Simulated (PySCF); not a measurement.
# Ca2⁺ at other levels of theory, part 2 of 2

PySCF 2.14.0; each run moves one setting of the base script, with the edits that it forces.

## (4) Hse06 (ROKS)

Edit 2 changes functional: none (Hartree–Fock) → hse06; SCF type: ROHF → ROKS; step after the SCF: casci → analyze.

input.py reads:

```python
from pyscf import gto, dft

mol = gto.M(
    atom='Ca 0 0 0; Ca 0 0 3.444',
    basis='sbkjc',
    ecp={'Ca': 'sbkjc'},
    charge=1,
    spin=1,
    verbose=4,
)
mf = dft.ROKS(mol, xc='hse06')
mf = mf.density_fit(auxbasis='def2-universal-jkfit')
mf.kernel()
mf.mulliken_pop()
mf.dip_moment()
print('orbital energies (hartree):', mf.mo_energy[..., max(0, mol.nelec[1]-3):mol.nelec[0]+3].round(4))
```

The run is started by

```sh
> OMP_NUM_THREADS=1 python input.py
```

Output:

```text
PySCF version 2.14.0

[INPUT] verbose = 4
[INPUT] num. atoms = 2
[INPUT] num. electrons = 3
[INPUT] charge = 1
[INPUT] spin (= nelec alpha-beta = 2S) = 1
[INPUT] symmetry False subgroup None
[INPUT] Mole.unit = angstrom
[INPUT] Symbol           X                Y                Z      unit          X                Y                Z       unit  Magmom
[INPUT]  1 Ca     0.000000000000   0.000000000000   0.000000000000 AA    0.000000000000   0.000000000000   0.000000000000 Bohr   0.0
[INPUT]  2 Ca     0.000000000000   0.000000000000   3.444000000000 AA    0.000000000000   0.000000000000   6.508216773002 Bohr   0.0

nuclear repulsion = 0.614607678188153
number of shells = 8
number of NR pGTOs = 32
number of NR cGTOs = 16
basis = sbkjc
ecp = {'Ca': 'sbkjc'}

******** <class 'pyscf.df.df_jk.DFROKS'> ********
method = DFROKS
initial guess = minao
damping factor = 0
level_shift factor = 0
DIIS = <class 'pyscf.scf.diis.CDIIS'>
diis_start_cycle = 1
diis_space = 8
diis_damp = 0
SCF conv_tol = 1e-09
SCF conv_tol_grad = None
SCF max_cycles = 50
direct_scf = False
num. doubly occ = 1  num. singly occ = 1
XC library pyscf.dft.libxc version 7.0.0
    S. Lehtola, C. Steigemann, M. J.T. Oliveira, and M. A.L. Marques.,  SoftwareX 7, 1–5 (2018)
XC functionals = hse06
    J. Heyd, G. E. Scuseria, and M. Ernzerhof.,  J. Chem. Phys. 118, 8207 (2003)
    J. Heyd, G. E. Scuseria, and M. Ernzerhof.,  J. Chem. Phys. 124, 219906 (2006)
    A. V. Krukau, O. A. Vydrov, A. F. Izmaylov, and G. E. Scuseria.,  J. Chem. Phys. 125, 224106 (2006)
radial grids:
    Treutler-Ahlrichs [JCP 102, 346 (1995); DOI:10.1063/1.469408] (M4) radial grids

becke partition: Becke, JCP 88, 2547 (1988); DOI:10.1063/1.454033
pruning grids: <function nwchem_prune>
grids dens level: 3
symmetrized grids: False
atomic radii adjust function: <function treutler_atomic_radii_adjust>
small_rho_cutoff = 0
Set gradient conv threshold to 3.16228e-05
tot grids = 40848
Create RSH-DF object <pyscf.df.df.DF object> for omega=-0.11
******** <class 'pyscf.df.df.DF'> ********
auxbasis = auxmol.basis = def2-universal-jkfit
init E= -1.23493052901536
  HOMO = -0.107937684409573  LUMO = -0.0611174415997137  gap/eV = 1.27404
cycle= 1 E= -1.08579885815121  delta_E= 0.149  |g|= 0.045  |ddm|=  1.6
  HOMO = -0.260469452691794  LUMO = -0.216402374486087  gap/eV = 1.19913
cycle= 2 E= -1.09022757170032  delta_E= -0.00443  |g|= 0.0134  |ddm|= 0.922
  HOMO = -0.253216114848916  LUMO = -0.206627665657424  gap/eV = 1.26774
cycle= 3 E= -1.09065882503402  delta_E= -0.000431  |g|= 0.00125  |ddm|= 0.292
  HOMO = -0.252419686306948  LUMO = -0.206646487006606  gap/eV = 1.24555
cycle= 4 E= -1.09066279916027  delta_E= -3.97e-06  |g|= 4.45e-05  |ddm|= 0.00757
  HOMO = -0.252386318329797  LUMO = -0.206650283546611  gap/eV = 1.24454
cycle= 5 E= -1.0906628089529  delta_E= -9.79e-09  |g|= 6.72e-07  |ddm|= 0.00251
  HOMO = -0.252385443930835  LUMO = -0.206649968418837  gap/eV = 1.24453
cycle= 6 E= -1.0906628089538  delta_E= -8.98e-13  |g|= 1.68e-08  |ddm|= 4.53e-06
  HOMO = -0.252385453579009  LUMO = -0.206649982758021  gap/eV = 1.24453
Extra cycle  E= -1.0906628089538  delta_E= 6.66e-16  |g|= 3.74e-09  |ddm|= 5.62e-07
converged SCF energy = -1.0906628089538
 ** Mulliken pop  **
pop of  0 Ca 4s           1.18354
pop of  0 Ca 5s           0.24895
pop of  0 Ca 4px         -0.00000
pop of  0 Ca 4py         -0.00000
pop of  0 Ca 4pz          0.26762
pop of  0 Ca 5px          0.00000
pop of  0 Ca 5py         -0.00000
pop of  0 Ca 5pz         -0.20011
pop of  1 Ca 4s           1.18354
pop of  1 Ca 5s           0.24895
pop of  1 Ca 4px          0.00000
pop of  1 Ca 4py         -0.00000
pop of  1 Ca 4pz          0.26762
pop of  1 Ca 5px          0.00000
pop of  1 Ca 5py          0.00000
pop of  1 Ca 5pz         -0.20011
 ** Mulliken atomic charges  **
charge of    0Ca =      0.50000
charge of    1Ca =      0.50000

WARN: System has nonzero charge 1; the dipole moment is origin-dependent.
Location of origin: [0. 0. 0.]

Dipole moment(X, Y, Z, Debye):  0.00000, -0.00000,  8.27112
orbital energies (hartree): [-0.3397 -0.2524 -0.2066 -0.2066 -0.1904]
```

Run time: 4.8 s. Hardware: 1 thread of AMD EPYC 7R43, shared host; peak memory 0.14 GiB.

This run: E(SCF) = -1.090663 Eh, 6 cycles.

## (5) CCSD(T)

Edit 3 changes step after the SCF: casci → ccsd(t).

input.py reads:

```python
from pyscf import gto, scf, cc

mol = gto.M(
    atom='Ca 0 0 0; Ca 0 0 3.444',
    basis='sbkjc',
    ecp={'Ca': 'sbkjc'},
    charge=1,
    spin=1,
    verbose=4,
)
mf = scf.ROHF(mol)
mf = mf.density_fit(auxbasis='def2-universal-jkfit')
mf.kernel()
mycc = cc.CCSD(mf)
mycc.kernel()
mycc.ccsd_t()
mf.dip_moment()
print('orbital energies (hartree):', mf.mo_energy[..., max(0, mol.nelec[1]-3):mol.nelec[0]+3].round(4))
```

The run is started by

```sh
> OMP_NUM_THREADS=1 python input.py
```

Output:

```text
PySCF version 2.14.0

[INPUT] verbose = 4
[INPUT] num. atoms = 2
[INPUT] num. electrons = 3
[INPUT] charge = 1
[INPUT] spin (= nelec alpha-beta = 2S) = 1
[INPUT] symmetry False subgroup None
[INPUT] Mole.unit = angstrom
[INPUT] Symbol           X                Y                Z      unit          X                Y                Z       unit  Magmom
[INPUT]  1 Ca     0.000000000000   0.000000000000   0.000000000000 AA    0.000000000000   0.000000000000   0.000000000000 Bohr   0.0
[INPUT]  2 Ca     0.000000000000   0.000000000000   3.444000000000 AA    0.000000000000   0.000000000000   6.508216773002 Bohr   0.0

nuclear repulsion = 0.614607678188153
number of shells = 8
number of NR pGTOs = 32
number of NR cGTOs = 16
basis = sbkjc
ecp = {'Ca': 'sbkjc'}

******** <class 'pyscf.df.df_jk.DFROHF'> ********
method = DFROHF
initial guess = minao
damping factor = 0
level_shift factor = 0
DIIS = <class 'pyscf.scf.diis.CDIIS'>
diis_start_cycle = 1
diis_space = 8
diis_damp = 0
SCF conv_tol = 1e-09
SCF conv_tol_grad = None
SCF max_cycles = 50
direct_scf = False
num. doubly occ = 1  num. singly occ = 1
Set gradient conv threshold to 3.16228e-05
******** <class 'pyscf.df.df.DF'> ********
auxbasis = def2-universal-jkfit
init E= -1.19243744784098
  HOMO = -0.108747484289243  LUMO = 0.0134664317354619  gap/eV = 3.32561
cycle= 1 E= -1.02417385609084  delta_E= 0.168  |g|= 0.0637  |ddm|= 1.74
  HOMO = -0.241488014790381  LUMO = -0.134760913531831  gap/eV = 2.90419
cycle= 2 E= -1.03306323619933  delta_E= -0.00889  |g|= 0.0171  |ddm|= 0.768
  HOMO = -0.229125131697984  LUMO = -0.122761110868185  gap/eV = 2.89431
cycle= 3 E= -1.03386708538186  delta_E= -0.000804  |g|= 0.00289  |ddm|= 0.235
  HOMO = -0.228837536114867  LUMO = -0.123184898594209  gap/eV = 2.87495
cycle= 4 E= -1.03389862727699  delta_E= -3.15e-05  |g|= 0.000134  |ddm|= 0.123
  HOMO = -0.228768308488001  LUMO = -0.12320710894694  gap/eV = 2.87247
cycle= 5 E= -1.03389870764631  delta_E= -8.04e-08  |g|= 1.38e-05  |ddm|= 0.00695
  HOMO = -0.22877394602582  LUMO = -0.123208699477989  gap/eV = 2.87258
cycle= 6 E= -1.03389870799856  delta_E= -3.52e-10  |g|= 1.58e-06  |ddm|= 0.000189
  HOMO = -0.228773995137664  LUMO = -0.123209046547653  gap/eV = 2.87257
Extra cycle  E= -1.03389870800415  delta_E= -5.58e-12  |g|= 4.53e-07  |ddm|= 3.86e-05
converged SCF energy = -1.03389870800415

WARN: RCCSD method does not support ROHF method. ROHF object is converted to UHF object and UCCSD method is called.

******** <class 'pyscf.cc.dfuccsd.UCCSD'> ********
CC2 = 0
CCSD nocc = (np.int64(2), np.int64(1)), nmo = (16, 16)
max_cycle = 50
direct = 0
conv_tol = 1e-07
conv_tol_normt = 1e-06
diis_space = 6
diis_start_cycle = 0
diis_start_energy_diff = 1e+09
Init t2, MP2 energy = -0.0160331287160246
Init E_corr(UCCSD) = -0.0179617795201943
cycle = 1  E_corr(UCCSD) = -0.0243659646919286  dE = -0.00640418517  norm(t1,t2) = 0.0720212
cycle = 2  E_corr(UCCSD) = -0.0267380294266512  dE = -0.00237206473  norm(t1,t2) = 0.0312314
cycle = 3  E_corr(UCCSD) = -0.0284123771987124  dE = -0.00167434777  norm(t1,t2) = 0.0149704
cycle = 4  E_corr(UCCSD) = -0.0284131904550785  dE = -8.13256366e-07  norm(t1,t2) = 0.00394282
cycle = 5  E_corr(UCCSD) = -0.0284675767413695  dE = -5.43862863e-05  norm(t1,t2) = 0.00141009
cycle = 6  E_corr(UCCSD) = -0.028447058373463  dE = 2.05183679e-05  norm(t1,t2) = 0.000439729
cycle = 7  E_corr(UCCSD) = -0.0284541176667762  dE = -7.05929331e-06  norm(t1,t2) = 9.55571e-05
cycle = 8  E_corr(UCCSD) = -0.0284523627195403  dE = 1.75494724e-06  norm(t1,t2) = 2.86502e-05
cycle = 9  E_corr(UCCSD) = -0.0284524812095347  dE = -1.18489994e-07  norm(t1,t2) = 4.43597e-06
cycle = 10  E_corr(UCCSD) = -0.0284524981012267  dE = -1.6891692e-08  norm(t1,t2) = 1.70474e-06
cycle = 11  E_corr(UCCSD) = -0.0284524950487716  dE = 3.05245508e-09  norm(t1,t2) = 4.53383e-07
UCCSD converged
E(UCCSD) = -1.062351203052917  E_corr = -0.02845249504877164
UCCSD(T) correction = -0.00028288785818035

WARN: System has nonzero charge 1; the dipole moment is origin-dependent.
Location of origin: [0. 0. 0.]

Dipole moment(X, Y, Z, Debye): -0.00000,  0.00000,  8.27112
orbital energies (hartree): [-0.3977 -0.2288 -0.1232 -0.1232 -0.1127]
```

It took 4 s on 1 thread of AMD EPYC 7R43, shared host.

This run: E(SCF) = -1.033899 Eh (no change), 6 cycles, E(CCSD) − E(SCF) = -0.02845 Eh, (T) = -0.00028 Eh.

## (6) Bhandhlyp (ROKS)

Edit 4 changes functional: none (Hartree–Fock) → bhandhlyp; SCF type: ROHF → ROKS; step after the SCF: casci → analyze.

input.py reads:

```python
from pyscf import gto, dft

mol = gto.M(
    atom='Ca 0 0 0; Ca 0 0 3.444',
    basis='sbkjc',
    ecp={'Ca': 'sbkjc'},
    charge=1,
    spin=1,
    verbose=4,
)
mf = dft.ROKS(mol, xc='bhandhlyp')
mf = mf.density_fit(auxbasis='def2-universal-jkfit')
mf.kernel()
mf.mulliken_pop()
mf.dip_moment()
print('orbital energies (hartree):', mf.mo_energy[..., max(0, mol.nelec[1]-3):mol.nelec[0]+3].round(4))
```

The run is started by

```sh
> OMP_NUM_THREADS=1 python input.py
```

Output:

```text
PySCF version 2.14.0

[INPUT] verbose = 4
[INPUT] num. atoms = 2
[INPUT] num. electrons = 3
[INPUT] charge = 1
[INPUT] spin (= nelec alpha-beta = 2S) = 1
[INPUT] symmetry False subgroup None
[INPUT] Mole.unit = angstrom
[INPUT] Symbol           X                Y                Z      unit          X                Y                Z       unit  Magmom
[INPUT]  1 Ca     0.000000000000   0.000000000000   0.000000000000 AA    0.000000000000   0.000000000000   0.000000000000 Bohr   0.0
[INPUT]  2 Ca     0.000000000000   0.000000000000   3.444000000000 AA    0.000000000000   0.000000000000   6.508216773002 Bohr   0.0

nuclear repulsion = 0.614607678188153
number of shells = 8
number of NR pGTOs = 32
number of NR cGTOs = 16
basis = sbkjc
ecp = {'Ca': 'sbkjc'}

******** <class 'pyscf.df.df_jk.DFROKS'> ********
method = DFROKS
initial guess = minao
damping factor = 0
level_shift factor = 0
DIIS = <class 'pyscf.scf.diis.CDIIS'>
diis_start_cycle = 1
diis_space = 8
diis_damp = 0
SCF conv_tol = 1e-09
SCF conv_tol_grad = None
SCF max_cycles = 50
direct_scf = False
num. doubly occ = 1  num. singly occ = 1
XC library pyscf.dft.libxc version 7.0.0
    S. Lehtola, C. Steigemann, M. J.T. Oliveira, and M. A.L. Marques.,  SoftwareX 7, 1–5 (2018)
XC functionals = bhandhlyp
    A. D. Becke.,  J. Chem. Phys. 98, 1372 (1993)
    Defined through Gaussian implementation.
radial grids:
    Treutler-Ahlrichs [JCP 102, 346 (1995); DOI:10.1063/1.469408] (M4) radial grids

becke partition: Becke, JCP 88, 2547 (1988); DOI:10.1063/1.454033
pruning grids: <function nwchem_prune>
grids dens level: 3
symmetrized grids: False
atomic radii adjust function: <function treutler_atomic_radii_adjust>
small_rho_cutoff = 0
Set gradient conv threshold to 3.16228e-05
tot grids = 40848
******** <class 'pyscf.df.df.DF'> ********
auxbasis = def2-universal-jkfit
init E= -1.22945929259987
  HOMO = -0.111157023429307  LUMO = -0.0270748931151745  gap/eV = 2.28799
cycle= 1 E= -1.06392971655133  delta_E= 0.166  |g|= 0.0578  |ddm|= 1.69
  HOMO = -0.257077431087852  LUMO = -0.182349449622919  gap/eV = 2.03345
cycle= 2 E= -1.07183062503666  delta_E= -0.0079  |g|= 0.00683  |ddm|=  0.9
  HOMO = -0.247447520321767  LUMO = -0.170516422133371  gap/eV = 2.09340
cycle= 3 E= -1.07200240266496  delta_E= -0.000172  |g|= 0.00163  |ddm|= 0.278
  HOMO = -0.246809669110339  LUMO = -0.170446452198706  gap/eV = 2.07795
cycle= 4 E= -1.07201394122656  delta_E= -1.15e-05  |g|= 9.78e-05  |ddm|= 0.0708
  HOMO = -0.246810066712998  LUMO = -0.170490703856196  gap/eV = 2.07676
cycle= 5 E= -1.07201397023011  delta_E= -2.9e-08  |g|= 6.52e-06  |ddm|= 0.00384
  HOMO = -0.24681178439837  LUMO = -0.170480750726885  gap/eV = 2.07707
cycle= 6 E= -1.07201397034172  delta_E= -1.12e-10  |g|= 3.14e-07  |ddm|= 3.06e-05
  HOMO = -0.246811616748393  LUMO = -0.170481125103438  gap/eV = 2.07706
Extra cycle  E= -1.07201397034199  delta_E= -2.73e-13  |g|= 5.2e-08  |ddm|= 5.83e-06
converged SCF energy = -1.07201397034199
 ** Mulliken pop  **
pop of  0 Ca 4s           1.18511
pop of  0 Ca 5s           0.27313
pop of  0 Ca 4px          0.00000
pop of  0 Ca 4py          0.00000
pop of  0 Ca 4pz          0.24592
pop of  0 Ca 5px         -0.00000
pop of  0 Ca 5py          0.00000
pop of  0 Ca 5pz         -0.20417
pop of  1 Ca 4s           1.18511
pop of  1 Ca 5s           0.27313
pop of  1 Ca 4px          0.00000
pop of  1 Ca 4py          0.00000
pop of  1 Ca 4pz          0.24592
pop of  1 Ca 5px          0.00000
pop of  1 Ca 5py         -0.00000
pop of  1 Ca 5pz         -0.20417
 ** Mulliken atomic charges  **
charge of    0Ca =      0.50000
charge of    1Ca =      0.50000

WARN: System has nonzero charge 1; the dipole moment is origin-dependent.
Location of origin: [0. 0. 0.]

Dipole moment(X, Y, Z, Debye): -0.00000, -0.00000,  8.27112
orbital energies (hartree): [-0.3693 -0.2468 -0.1705 -0.1705 -0.1595]
```

It took 2.8 s on 1 thread of AMD EPYC 7R43, shared host.

Outcome: E(SCF) = -1.072014 Eh, 6 cycles.

## (7) Comparison

What follows sums up all 2 parts.

```csv
run,E(SCF) (hartree),from base (eV),cycles,"gap, α spin (eV)",after the SCF
base,-1.033899,0,6,n/a,CASCI correlation 0.000 eV (this space leaves nothing to correlate)
MP2 (UHF),-1.039795,-0.1605,8,5.25,MP2 correlation -0.324 eV
hse06 (ROKS),-1.090663,not comparable,6,n/a,n/a
CCSD(T),-1.033899,0.0000,6,n/a,CCSD(T) correlation -0.782 eV
bhandhlyp (ROKS),-1.072014,not comparable,6,n/a,n/a
```

Wall time on 1 thread of AMD EPYC 7R43, shared host, start-up included: base 2.3 s; MP2 (UHF) 1.5 s; hse06 (ROKS) 4.8 s; CCSD(T) 4 s; bhandhlyp (ROKS) 2.8 s.

**Reading.** Total energies of different functionals can't be compared with each other; differences within one functional can.
